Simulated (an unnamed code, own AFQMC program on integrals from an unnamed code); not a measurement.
**The oxygen atom (triplet): AFQMC on the coupled-cluster ladder, def2-TZVP**

Aim: compute the oxygen atom (triplet) with auxiliary-field quantum Monte Carlo on the same integrals as coupled cluster, and set the energies side by side.

Method: def2-TZVP, frozen cores; program: unnamed code, Gaussian basis, and an in-house AFQMC program on its integrals; all values are calculated.

To be run: Full CI; PBE (unrestricted); r2SCAN (unrestricted); PBE0 (unrestricted); B3LYP (unrestricted); CCSD(T) on UHF; wB97M-V (unrestricted); B2PLYP (unrestricted); Full CI; Full CI (quintet); CCSDT(Q) on UHF; CCSDTQ on UHF; Phaseless AFQMC, CISD trial on UHF; Phaseless AFQMC, single-determinant trial on UHF; Free-projection AFQMC, CISD trial on UHF.

## Step 1: The atom

A free atom, in its lowest state of this spin that the program finds.

1 atom, charge 0, spin multiplicity 3.

## Step 2: Full CI

The input, in.yaml:

```yaml
crystal:
  periodic: [false, false, false]
  atoms:
    - {symbol: O, position_ang: [0.000000, 0.000000, 0.000000]}
basis:
  gaussian: {orbitals: def2-TZVP}
magnetization: {spin_polarized: false, initial_magnetization: 2}
correlation: {method: fci, electrons: outside_noble_gas}
```

Command:

```
$ dft run in.yaml --threads 1 --pin off --events-out ev --progress --plain --max-ram 15360MiB --backend cuda --devices 0, --max-vram 18GiB
```

The program printed:

```text
Functional definition: HF
  name "HF"
  cite "Fock, Z. Phys. 61, 126 (1930) doi:10.1007/BF01340294"
  parent pbe
  exchange = exact_x
  correlation = 0
288 factors; integrals over basis functions are off by at most 3.6e-8 eV
mean field evaluation 1: about -2035.2404 eV, gradient 9.8e0 eV
mean field evaluation 2: about -2035.2404 eV, gradient 9.8e0 eV
mean field evaluation 4: about -2035.6646 eV, gradient 9.3e-1 eV
mean field evaluation 8: about -2035.6665 eV, gradient 1.1e-4 eV
mean field evaluation 16: about -2035.6665 eV, gradient 3.2e-7 eV
mean field -2035.66651855 eV, -74.8093647326 hartree, gradient 1.1e-6 eV, S^2 2.000000; 3 other end points of the search recorded, 0 dependent functions left out
mean field evaluation 32: about -2035.5238 eV, gradient 8.7e0 eV
1 core orbitals not correlated: weight in the atoms' cores, before any rotation towards them, 1.000 or more for the frozen orbitals, at most 0.000 for the correlated occupied ones
reference -2035.66651855 eV, -74.8093647326 hartree; 4, 2 occupied and 26, 28 virtual orbitals, 288 factors
state -2040.22797523 eV, -74.9769951737 hartree
Total energy: -2040.22797523 eV, -74.9769951737 hartree
```

It took 2.2 s on 1 × NVIDIA H100 80GB HBM3 with 1 thread of AMD EPYC 7R13 (Zen 3), shared host.

From the report: 2,060,400 determinants, symmetry B3g.

## Step 3: PBE (unrestricted)

The input, in.yaml:

```yaml
crystal:
  periodic: [false, false, false]
  atoms:
    - {symbol: O, position_ang: [0.000000, 0.000000, 0.000000]}
basis:
  gaussian: {orbitals: def2-TZVP}
magnetization: {spin_polarized: true, initial_magnetization: 2}
hamiltonian: {xc: {name: PBE}}
output: {orbitals: {seedname: orbitals}}
```

Command:

```
$ dft run in.yaml --threads 1 --pin off --events-out ev --progress --plain --max-ram 5120MiB --backend cpu
```

The program printed:

```text
Functional definition: PBE
  name "PBE"
  cite "Perdew, Burke & Ernzerhof, Phys. Rev. Lett. 77, 3865 (1996) doi:10.1103/PhysRevLett.77.3865"
  parent pbe
  parameter kappa = 0.804
  parameter beta = 0.06672455060314922
  exchange = pbe_x(kappa = kappa, mu = beta*pi^2/3)
  correlation = pbe_c(beta = beta)
151 factors; their error is unknown
mean field evaluation 1: about -2040.8264 eV, gradient 1.0e1 eV
mean field evaluation 2: about -2040.8355 eV, gradient 9.2e0 eV
mean field evaluation 4: about -2041.1190 eV, gradient 2.6e-2 eV
mean field evaluation 8: about -2041.1171 eV, gradient 7.3e-4 eV
mean field evaluation 16: about -2041.1171 eV, gradient 2.7e-5 eV
mean field evaluation 32: about -2041.1171 eV, gradient 1.8e-5 eV
mean field -2041.11713282 eV, -75.0096711124 hartree, gradient 5.6e-5 eV, S^2 2.002783; 2 other end points of the search recorded, 0 dependent functions left out
reference -2041.11714629 eV, -75.0096716071 hartree; 5, 3 occupied and 26, 28 virtual orbitals, 151 factors
Total energy: -2041.11714629 eV, -75.0096716071 hartree
```

It took 0.43 s on 1 thread of AMD EPYC 7R13 (Zen 3), shared host.

From the report: ⟨S²⟩ of the determinant 2.003 (pure triplet: 2.00).

## Step 4: r2SCAN (unrestricted)

in.yaml, as its differences from that of step 3:

```diff
@@ -7,3 +7,2 @@
 magnetization: {spin_polarized: true, initial_magnetization: 2}
-hamiltonian: {xc: {name: PBE}}
-output: {orbitals: {seedname: orbitals}}
+hamiltonian: {xc: {name: r2SCAN}}
```

Same command.

The program printed:

```text
Functional definition: r2SCAN
  name "r2SCAN"
  cite "Furness, Kaplan, Ning, Perdew & Sun, J. Phys. Chem. Lett. 11, 8208 (2020) doi:10.1021/acs.jpclett.0c02405"
  cite "Furness, Kaplan, Ning, Perdew & Sun, J. Phys. Chem. Lett. 11, 9248 (2020) doi:10.1021/acs.jpclett.0c03077"
  parent r2scan
  parameter k0 = 0.174
  parameter k1 = 0.065
  parameter a1 = 4.9479
  exchange = r2scan_x(k0 = k0, k1 = k1, a1 = a1)
  correlation = r2scan_c
151 factors; their error is unknown
mean field evaluation 1: about -2042.2102 eV, gradient 9.5e0 eV
mean field evaluation 2: about -2042.3302 eV, gradient 6.1e0 eV
mean field evaluation 4: about -2042.4487 eV, gradient 4.1e-2 eV
mean field evaluation 8: about -2042.4490 eV, gradient 2.2e-3 eV
mean field -2042.44895902 eV, -75.0586148225 hartree, gradient 1.7e-5 eV, S^2 2.004911; 0 other end points of the search recorded, 0 dependent functions left out
reference -2042.44896234 eV, -75.0586149444 hartree; 5, 3 occupied and 26, 28 virtual orbitals, 151 factors
Total energy: -2042.44896234 eV, -75.0586149444 hartree
```

It took 0.42 s on 1 thread of AMD EPYC 7R13 (Zen 3), shared host.

From the report: ⟨S²⟩ of the determinant 2.005 (pure triplet: 2.00).

## Step 5: PBE0 (unrestricted)

in.yaml, as its differences from that of step 4:

```diff
@@ -7,2 +7,3 @@
 magnetization: {spin_polarized: true, initial_magnetization: 2}
-hamiltonian: {xc: {name: r2SCAN}}
+hamiltonian: {xc: {name: PBE0}}
+output: {orbitals: {seedname: orbitals}}
```

Launched as before.

The program printed:

```text
Functional definition: PBE0
  name "PBE0"
  cite "Adamo & Barone, J. Chem. Phys. 110, 6158 (1999) doi:10.1063/1.478522"
  cite "Perdew, Burke & Ernzerhof, Phys. Rev. Lett. 77, 3865 (1996) doi:10.1103/PhysRevLett.77.3865"
  parent pbe
  parameter a = 0.25
  parameter kappa = 0.804
  parameter beta = 0.06672455060314922
  exchange = (1 - a)*pbe_x(kappa = kappa, mu = beta*pi^2/3) + a*exact_x
  correlation = pbe_c(beta = beta)
151 factors; their error is unknown
mean field evaluation 1: about -2041.2003 eV, gradient 7.6e0 eV
mean field evaluation 2: about -2041.3119 eV, gradient 3.6e0 eV
mean field evaluation 4: about -2041.3541 eV, gradient 5.2e-2 eV
mean field evaluation 8: about -2041.3601 eV, gradient 1.8e-3 eV
mean field -2041.36010041 eV, -75.0186000065 hartree, gradient 1.5e-5 eV, S^2 2.003486; 0 other end points of the search recorded, 0 dependent functions left out
reference -2041.36011009 eV, -75.0186003622 hartree; 5, 3 occupied and 26, 28 virtual orbitals, 151 factors
Total energy: -2041.36011009 eV, -75.0186003622 hartree
```

It took 0.18 s on 1 thread of AMD EPYC 7R13 (Zen 3), shared host.

From the report: ⟨S²⟩ of the determinant 2.003 (pure triplet: 2.00).

## Step 6: B3LYP (unrestricted)

in.yaml, as its differences from that of step 5:

```diff
@@ -7,3 +7,2 @@
 magnetization: {spin_polarized: true, initial_magnetization: 2}
-hamiltonian: {xc: {name: PBE0}}
-output: {orbitals: {seedname: orbitals}}
+hamiltonian: {xc: {name: B3LYP}}
```

Same command.

The program printed:

```text
Functional definition: B3LYP
  name "B3LYP"
  cite "Stephens, Devlin, Chabalowski & Frisch, J. Phys. Chem. 98, 11623 (1994) doi:10.1021/j100096a001"
  cite "Becke, Phys. Rev. A 38, 3098 (1988) doi:10.1103/PhysRevA.38.3098"
  cite "Lee, Yang & Parr, Phys. Rev. B 37, 785 (1988) doi:10.1103/PhysRevB.37.785"
  cite "Vosko, Wilk & Nusair, Can. J. Phys. 58, 1200 (1980) doi:10.1139/p80-159"
  parameter a0 = 0.2
  parameter ax = 0.72
  parameter ac = 0.81
  exchange = (1 - a0 - ax)*slater_x + ax*b88_x + a0*exact_x
  correlation = (1 - ac)*vwn_rpa_c + ac*lyp_c
151 factors; their error is unknown
mean field evaluation 1: about -2043.2923 eV, gradient 8.1e0 eV
mean field evaluation 2: about -2043.3840 eV, gradient 5.2e0 eV
mean field evaluation 4: about -2043.4694 eV, gradient 4.3e-2 eV
mean field evaluation 8: about -2043.4736 eV, gradient 1.2e-3 eV
mean field -2043.47362820 eV, -75.0962707203 hartree, gradient 8.3e-6 eV, S^2 2.003434; 0 other end points of the search recorded, 0 dependent functions left out
reference -2043.47373854 eV, -75.0962747752 hartree; 5, 3 occupied and 26, 28 virtual orbitals, 151 factors
Total energy: -2043.47373854 eV, -75.0962747752 hartree
```

It took 0.25 s on 1 thread of AMD EPYC 7R13 (Zen 3), shared host.

From the report: ⟨S²⟩ of the determinant 2.003 (pure triplet: 2.00).

## Step 7: CCSD(T) on UHF

in.yaml, as its differences from that of step 6:

```diff
@@ -7,2 +7,2 @@
 magnetization: {spin_polarized: true, initial_magnetization: 2}
-hamiltonian: {xc: {name: B3LYP}}
+correlation: {method: ccsd_t, electrons: outside_noble_gas, hamiltonian_folder: ham}
```

Command:

```
$ dft run in.yaml --threads 1 --pin off --events-out ev --progress --plain --max-ram 15360MiB --backend cuda --devices 0, --max-vram 18GiB
```

The program printed (excerpt; [...] marks lines left out):

```text
Functional definition: HF
  name "HF"
  cite "Fock, Z. Phys. 61, 126 (1930) doi:10.1007/BF01340294"
  parent pbe
[...]
200 factors; integrals over basis functions are off by at most 1.2e-4 eV
[...]
mean field -2035.83687123 eV, -74.8156250780 hartree, gradient 1.9e-6 eV, S^2 2.008227; 4 other end points of the search recorded, 0 dependent functions left out
1 core orbitals not correlated: weight in the atoms' cores, before any rotation towards them, 1.000 or more for the frozen orbitals, at most 0.000 for the correlated occupied ones
reference -2035.83687123 eV, -74.8156250780 hartree; 4, 2 occupied and 26, 28 virtual orbitals, 200 factors
second order -3.85497284 eV of doubles, -0.00000000 eV of singles
cycle   1  -4.20761347 eV  change   -3.5e-1 eV  update   2.7e-2
[...]
cycle   8  -4.30685123 eV  change    3.1e-6 eV  update   3.5e-6
perturbative correction -0.07743079 eV, -0.0028455291 hartree
Total energy: -2040.22115325 eV, -74.9767444704 hartree
```

It took 1.5 s on 1 × NVIDIA H100 80GB HBM3 with 1 thread of AMD EPYC 7R13 (Zen 3), shared host.

From the report: ⟨S²⟩ of the determinant 2.008 (pure triplet: 2.00); correlation -4.3843 eV; T1 0.006; largest double amplitude 0.04.

This run also writes the integrals to the folder ham.

## Step 8: wB97M-V (unrestricted)

The input, in.yaml:

```yaml
crystal:
  periodic: [false, false, false]
  atoms:
    - {symbol: O, position_ang: [0.000000, 0.000000, 0.000000]}
basis:
  gaussian: {orbitals: def2-TZVP}
magnetization: {spin_polarized: true, initial_magnetization: 2}
hamiltonian: {xc: {name: wB97M-V}}
output: {orbitals: {seedname: orbitals}}
```

Command:

```
$ dft run in.yaml --threads 1 --pin off --events-out ev --progress --plain --max-ram 5120MiB --backend cpu
```

The program printed (excerpt; [...] marks lines left out):

```text
Functional definition: wB97M-V
  name "wB97M-V"
  cite "Mardirossian & Head-Gordon, J. Chem. Phys. 144, 214110 (2016) doi:10.1063/1.4952647"
  cite "Becke, J. Chem. Phys. 107, 8554 (1997) doi:10.1063/1.475007"
  cite "Vydrov & Van Voorhis, J. Chem. Phys. 133, 244103 (2010) doi:10.1063/1.3521275"
  # Of w^i u^j: cxij and so on, Table III.
[...]
  gx(w, u) = 1 - cx + cx01*u + cx10*w
  gss(w, u) = css00 + css04*u^4 + css10*w + css20*w^2 + css43*w^4*u^3
  gos(w, u) = cos00 + cos10*w + (cos20 + cos21*u)*w^2 + (cos60 + cos61*u)*w^6
[...]
      + integral(e_c_pw_mod_opposite_spin*gos(b97_w_opposite, b97_u_opposite)) + vv10(b, c)
151 factors; their error is unknown
27 factors; integrals over basis functions are off by at most 2.2e-4 eV
[...]
mean field -2042.95388119 eV, -75.0771703700 hartree, gradient 4.5e-5 eV, S^2 2.003908; 0 other end points of the search recorded, 0 dependent functions left out
reference -2042.95389428 eV, -75.0771708509 hartree; 5, 3 occupied and 26, 28 virtual orbitals, 151 factors
Total energy: -2042.95389428 eV, -75.0771708509 hartree
```

It took 0.49 s on 1 thread of AMD EPYC 7R13 (Zen 3), shared host.

From the report: ⟨S²⟩ of the determinant 2.004 (pure triplet: 2.00).

## Step 9: B2PLYP (unrestricted)

in.yaml, as its differences from that of step 8:

```diff
@@ -7,3 +7,3 @@
 magnetization: {spin_polarized: true, initial_magnetization: 2}
-hamiltonian: {xc: {name: wB97M-V}}
-output: {orbitals: {seedname: orbitals}}
+hamiltonian: {xc: {name: B2PLYP}}
+correlation: {electrons: outside_noble_gas}
```

Same command.

The program printed (excerpt; [...] marks lines left out):

```text
Functional definition: B2PLYP
  name "B2PLYP"
  cite "Grimme, J. Chem. Phys. 124, 034108 (2006) doi:10.1063/1.2148954"
  cite "Becke, Phys. Rev. A 38, 3098 (1988) doi:10.1103/PhysRevA.38.3098"
  cite "Lee, Yang & Parr, Phys. Rev. B 37, 785 (1988) doi:10.1103/PhysRevB.37.785"
[...]
200 factors; integrals over basis functions are off by at most 1.2e-4 eV
[...]
mean field -2041.05079558 eV, -75.0072332636 hartree, gradient 1.2e-6 eV, S^2 2.004916; 0 other end points of the search recorded, 0 dependent functions left out
1 core orbitals not correlated: weight in the atoms' cores, before any rotation towards them, 1.000 or more for the frozen orbitals, at most 0.000 for the correlated occupied ones
reference -2041.05086359 eV, -75.0072357631 hartree; 4, 2 occupied and 26, 28 virtual orbitals, 200 factors
second order -4.50190228 eV of doubles, -0.00000000 eV of singles
Total energy: -2042.26637721 eV, -75.0519050645 hartree
```

It took 0.24 s on 1 thread of AMD EPYC 7R13 (Zen 3), shared host.

From the report: ⟨S²⟩ of the determinant 2.005 (pure triplet: 2.00).

## Step 10: Full CI

The input, in.yaml:

```yaml
hamiltonian:
  integrals:
    folder: ../ham
correlation: {method: fci}
```

Command:

```
$ dft run in.yaml --threads 1 --pin off --events-out ev --progress --plain --max-ram 15360MiB --backend cuda --devices 0, --max-vram 18GiB
```

The program printed:

```text
Functional definition: HF
  name "HF"
  cite "Fock, Z. Phys. 61, 126 (1930) doi:10.1007/BF01340294"
  parent pbe
  exchange = exact_x
  correlation = 0
reference -2035.83687123 eV, -74.8156250780 hartree; 4, 2 occupied and 26, 28 virtual orbitals, 200 factors
state -2040.23137424 eV, -74.9771200849 hartree
Total energy: -2040.23137424 eV, -74.9771200849 hartree
```

Run time: 3.6 s. Hardware: 1 × NVIDIA H100 80GB HBM3 with 1 thread of AMD EPYC 7R13 (Zen 3), shared host.

From the report: 1,491,000 determinants.

## Step 11: Full CI (quintet)

The input, in.yaml:

```yaml
crystal:
  periodic: [false, false, false]
  atoms:
    - {symbol: O, position_ang: [0.000000, 0.000000, 0.000000]}
basis:
  gaussian: {orbitals: def2-TZVP}
magnetization: {spin_polarized: false, initial_magnetization: 4}
correlation: {method: fci, electrons: outside_noble_gas}
```

Same command.

The program printed (excerpt; [...] marks lines left out):

```text
Functional definition: HF
  name "HF"
  cite "Fock, Z. Phys. 61, 126 (1930) doi:10.1007/BF01340294"
  parent pbe
[...]
288 factors; integrals over basis functions are off by at most 3.6e-8 eV
[...]
a density is far from that of the atoms, so the factors are made again for it
294 factors; integrals over basis functions are off by at most 3.6e-8 eV
[...]
mean field -2021.60135117 eV, -74.2924793648 hartree, gradient 2.6e-6 eV, S^2 6.000000; 6 other end points of the search recorded, 0 dependent functions left out
[...]
1 core orbitals not correlated: weight in the atoms' cores, before any rotation towards them, 1.000 or more for the frozen orbitals, at most 0.000 for the correlated occupied ones
reference -2021.60135117 eV, -74.2924793648 hartree; 5, 1 occupied and 25, 29 virtual orbitals, 294 factors
state -2025.35648934 eV, -74.4304781474 hartree
Total energy: -2025.35648934 eV, -74.4304781474 hartree
```

Wall time 4.7 s (1 × NVIDIA H100 80GB HBM3 with 1 thread of AMD EPYC 7R13 (Zen 3), shared host).

From the report: 536,356 determinants, symmetry Au.

## Step 12: CCSDT(Q) on UHF

The input, in.yaml:

```yaml
crystal:
  periodic: [false, false, false]
  atoms:
    - {symbol: O, position_ang: [0.000000, 0.000000, 0.000000]}
basis:
  gaussian: {orbitals: def2-TZVP}
magnetization: {spin_polarized: true, initial_magnetization: 2}
correlation: {method: ccsdt_q, electrons: outside_noble_gas}
```

Launched as before.

The program printed (excerpt; [...] marks lines left out):

```text
Functional definition: HF
  name "HF"
  cite "Fock, Z. Phys. 61, 126 (1930) doi:10.1007/BF01340294"
  parent pbe
[...]
288 factors; integrals over basis functions are off by at most 3.6e-8 eV
[...]
mean field -2035.83687159 eV, -74.8156250912 hartree, gradient 1.9e-6 eV, S^2 2.008227; 4 other end points of the search recorded, 0 dependent functions left out
1 core orbitals not correlated: weight in the atoms' cores, before any rotation towards them, 1.000 or more for the frozen orbitals, at most 0.000 for the correlated occupied ones
reference -2035.83687159 eV, -74.8156250912 hartree; 4, 2 occupied and 26, 28 virtual orbitals, 288 factors
second order -3.85499303 eV of doubles, -0.00000000 eV of singles
cycle   1  -4.20763055 eV  change   -3.5e-1 eV  update   3.2e-2
[...]
cycle  13  -4.39268278 eV  change    1.2e-7 eV  update   3.5e-8
perturbative correction -0.00181021 eV, -0.0000665239 hartree
Total energy: -2040.23136458 eV, -74.9771197297 hartree
```

Run time: 1.7 s. Hardware: 1 × NVIDIA H100 80GB HBM3 with 1 thread of AMD EPYC 7R13 (Zen 3), shared host.

From the report: ⟨S²⟩ of the determinant 2.008 (pure triplet: 2.00); correlation -4.3945 eV; T1 0.006; largest double amplitude 0.05.

## Step 13: CCSDTQ on UHF

in.yaml, as its differences from that of step 12:

```diff
@@ -7,2 +7,2 @@
 magnetization: {spin_polarized: true, initial_magnetization: 2}
-correlation: {method: ccsdt_q, electrons: outside_noble_gas}
+correlation: {method: ccsdtq, electrons: outside_noble_gas}
```

Launched as before.

The program printed (excerpt; [...] marks lines left out):

```text
Functional definition: HF
  name "HF"
  cite "Fock, Z. Phys. 61, 126 (1930) doi:10.1007/BF01340294"
  parent pbe
[...]
288 factors; integrals over basis functions are off by at most 3.6e-8 eV
[...]
mean field -2035.83687159 eV, -74.8156250912 hartree, gradient 1.9e-6 eV, S^2 2.008227; 4 other end points of the search recorded, 0 dependent functions left out
1 core orbitals not correlated: weight in the atoms' cores, before any rotation towards them, 1.000 or more for the frozen orbitals, at most 0.000 for the correlated occupied ones
reference -2035.83687159 eV, -74.8156250912 hartree; 4, 2 occupied and 26, 28 virtual orbitals, 288 factors
second order -3.85499303 eV of doubles, -0.00000000 eV of singles
cycle   1  -4.20763055 eV  change   -3.5e-1 eV  update   3.2e-2
[...]
cycle  12  -4.39450931 eV  change    6.0e-7 eV  update   1.6e-7
Total energy: -2040.23138090 eV, -74.9771203296 hartree
```

Wall time 4.2 s (1 × NVIDIA H100 80GB HBM3 with 1 thread of AMD EPYC 7R13 (Zen 3), shared host).

From the report: ⟨S²⟩ of the determinant 2.008 (pure triplet: 2.00); correlation -4.3945 eV; T1 0.006; largest double amplitude 0.05.

[end of part 1 of 2]
